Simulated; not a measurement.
# GaN: a point defect seen from the nuclei (Te on an N site), part 3 of 3

Aim: the field gradients and hyperfine parameters at and around a point defect: Te on an N site in GaN, cell charge 0. The cell is a supercell built from an entry of the Crystallography Open Database (COD) (the entry's cell lengths or inner coordinates differ somewhat from later room-temperature determinations). Planned: a single point, then a relaxation, then a check of kind.

DFT, PBE, plane-wave PAW, default files, scalar-relativistic, as far as a step names no other.

### Step 5. Spectra that follow from step 3

The COD entry's cell or inner coordinates are ideal or old and differ from later refinements, so a difference from it is no clean test against experiment.

¹⁴N (I = 1, Q = 20.44 mb) in zero field: pure quadrupole lines, for atoms at rest. Strengths are squared matrix elements for a powder, against the strongest line of the same site.

```tsv
site	count	line (MHz)	strength
N31	1	0.589	1.00
N31	1	1.24	1.00
N31	1	1.83	1.00
N29	1	0.295	1.00
N29	1	0.541	1.00
N29	1	0.836	1.00
N27	1	0.404	1.00
N27	1	0.556	1.00
N27	1	0.959	1.00
N44	1	0.411	1.00
N44	1	0.445	1.00
N44	1	0.856	1.00
N34	1	0.014	1.00
N34	1	0.053	1.00
N34	1	0.067	1.00
```

### Step 6. Outcome

The summary covers parts 1 to 3.

| quantity | value |
| --- | --- |
| state (step 3) | no gap over 0.1 eV on the mesh, largest force 0.022 eV/Å, pressure 16.8 GPa |
| V_zz by site, step 3 (10²¹ V/m²) | Te -7.03, Ga13 2.95, Ga15 8.45, Ga19 2.62, Ga1 10.73, N31 -4.13, N29 -1.86, N27 -2.04, … |
| largest C_Q in size, step 3 | 27.8 MHz, ⁷¹Ga at Ga1 |
| step 3 (ions relaxed) against step 2 | over a factor of two in the median, over a factor of two at the site with the largest relative rise or fall (small gradients counted from 0.15; Te, 0.42 to -7.03), with a change of sign at Te, Ga1, Ga15 and others |
| step 4 (scf.eigensolver.kind = davidson) against step 2, before relaxation | less than 0.1 % at any site |

**Reading.** Site Ga1 (3 N at 1.91–1.92 Å, 1 Te at 2.44 Å; also 1 N at 2.63 Å) carries the largest gradient. The cell ends without a spin moment. With states at the Fermi level, this mesh doesn't settle the gradients near the defect. Moves of at most 0.55 Å on relaxation changed gradients by over a factor of two in size at the worst site (over a factor of two in the median) (gradients over 0.15 counted), so at some sites the starting positions were a poor guide. The ¹⁴N zero-field lines reach up to 1.83 MHz, for nuclei at rest; thermal motion mostly lowers such lines a little. The defect repeats with the cell of 48 atoms, so it feels its images: sites between two images don't show the values beside a lone defect, and zeros or small values of η there can come from the images' arrangement. Ga and N carry a gradient in the pure host already, so the values there aren't the defect's effect alone. The defect cell has no gap above 0.1 eV on its mesh, so the values hang on the smearing and the k-mesh. The cell keeps the host's lattice, where the PBE pressure is 17 GPa. The start moments die out, and the run ends without spin. The program warns that gradients near heavy atoms lack spin–orbit coupling.

Timing: 3 timed runs behind this (inputs of 48 atoms) took 5.5 to 24 min of wall time each, on 4 threads of Arm Neoverse V2. Launch command: `dft run input.yaml --threads 4 --pin off --max-ram 10240MiB --backend cpu --events-out ev --progress --plain --runs-dir out`. The machines were shared with other jobs. The program was a development build.
